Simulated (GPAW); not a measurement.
Runs of GPAW 26.7.0 on NiRh. Symmetry: R-3m, No. 166, trigonal system. The conventional cell has a = 2.628 Å, b = 2.628 Å, c = 12.335 Å, α = 90.00°, β = 90.00°, γ = 120.00°. Around Rh (site symmetry -3m) lie 6 Ni at 2.56 Å and 6 Rh at 2.63 Å. Ni (site symmetry -3m) is surrounded by 6 Rh at 2.56 Å and 6 Ni at 2.63 Å. The cell comes from a database or a generator and needn't be the stable form of this composition.

```tsv
task	level	potentials or basis	k mesh	band path	band points	ranks	pressure (GPa)	moment (μB)	V0 of scaled cells (Å³/atom)	B0 (GPa)
band structure	PBEsol	PAW data sets generated in the run's folder for this functional, pw	8 × 8 × 8	GLB1,BZGX,QFP1Z,LP	60	-	0.1	0.94	-	-
single point	PBEsol	PAW data sets generated in the run's folder for this functional, pw	12 × 12 × 12	-	-	-	0.1	0.95	-	-
equation of state	PBEsol	PAW data sets generated in the run's folder for this functional, pw	12 × 12 × 12	-	-	4	-	-	12.30	(a)
equation of state	LDA	the program's PAW data sets (release 1.2.1) made for this functional, pw	8 × 8 × 8	-	-	4	-	-	11.89	272
band structure	LDA	the program's PAW data sets (release 1.2.1) made for this functional, pw	8 × 8 × 8	GLB1,BZGX,QFP1Z,LP	60	-	(c)	(b)	-	-
```

Alike in all rows: spin collinear, ferromagnetic start; cell as given; cutoff (eV) 600; smearing fermi-dirac 0.05 eV.

Q: Estimate the missing entries.

A: (a) 233; (b) 0.43; (c) -8.5.

Caveats: the stock nickel data set gives pressures a few GPa off other programs; the cell was scaled at fixed shape and fractional positions, which overstates the stiffness of a crystal with free parameters, most of all of layers and chains (some runs).

Not every run made on this cell is shown here.

Wall times with 2 atoms in the input: PBEsol band structure, 3.1 min on one thread; LDA band structure, 3.8 min on one thread; LDA equation of state, 7.3 min on 4 MPI ranks; PBEsol single point, 7.4 min on one thread; PBEsol equation of state, 21 min on 4 MPI ranks. They ran on various Arm Neoverse and Intel Xeon processors. Each time covers all that its run computed. The hosts were shared, so the times are rough.
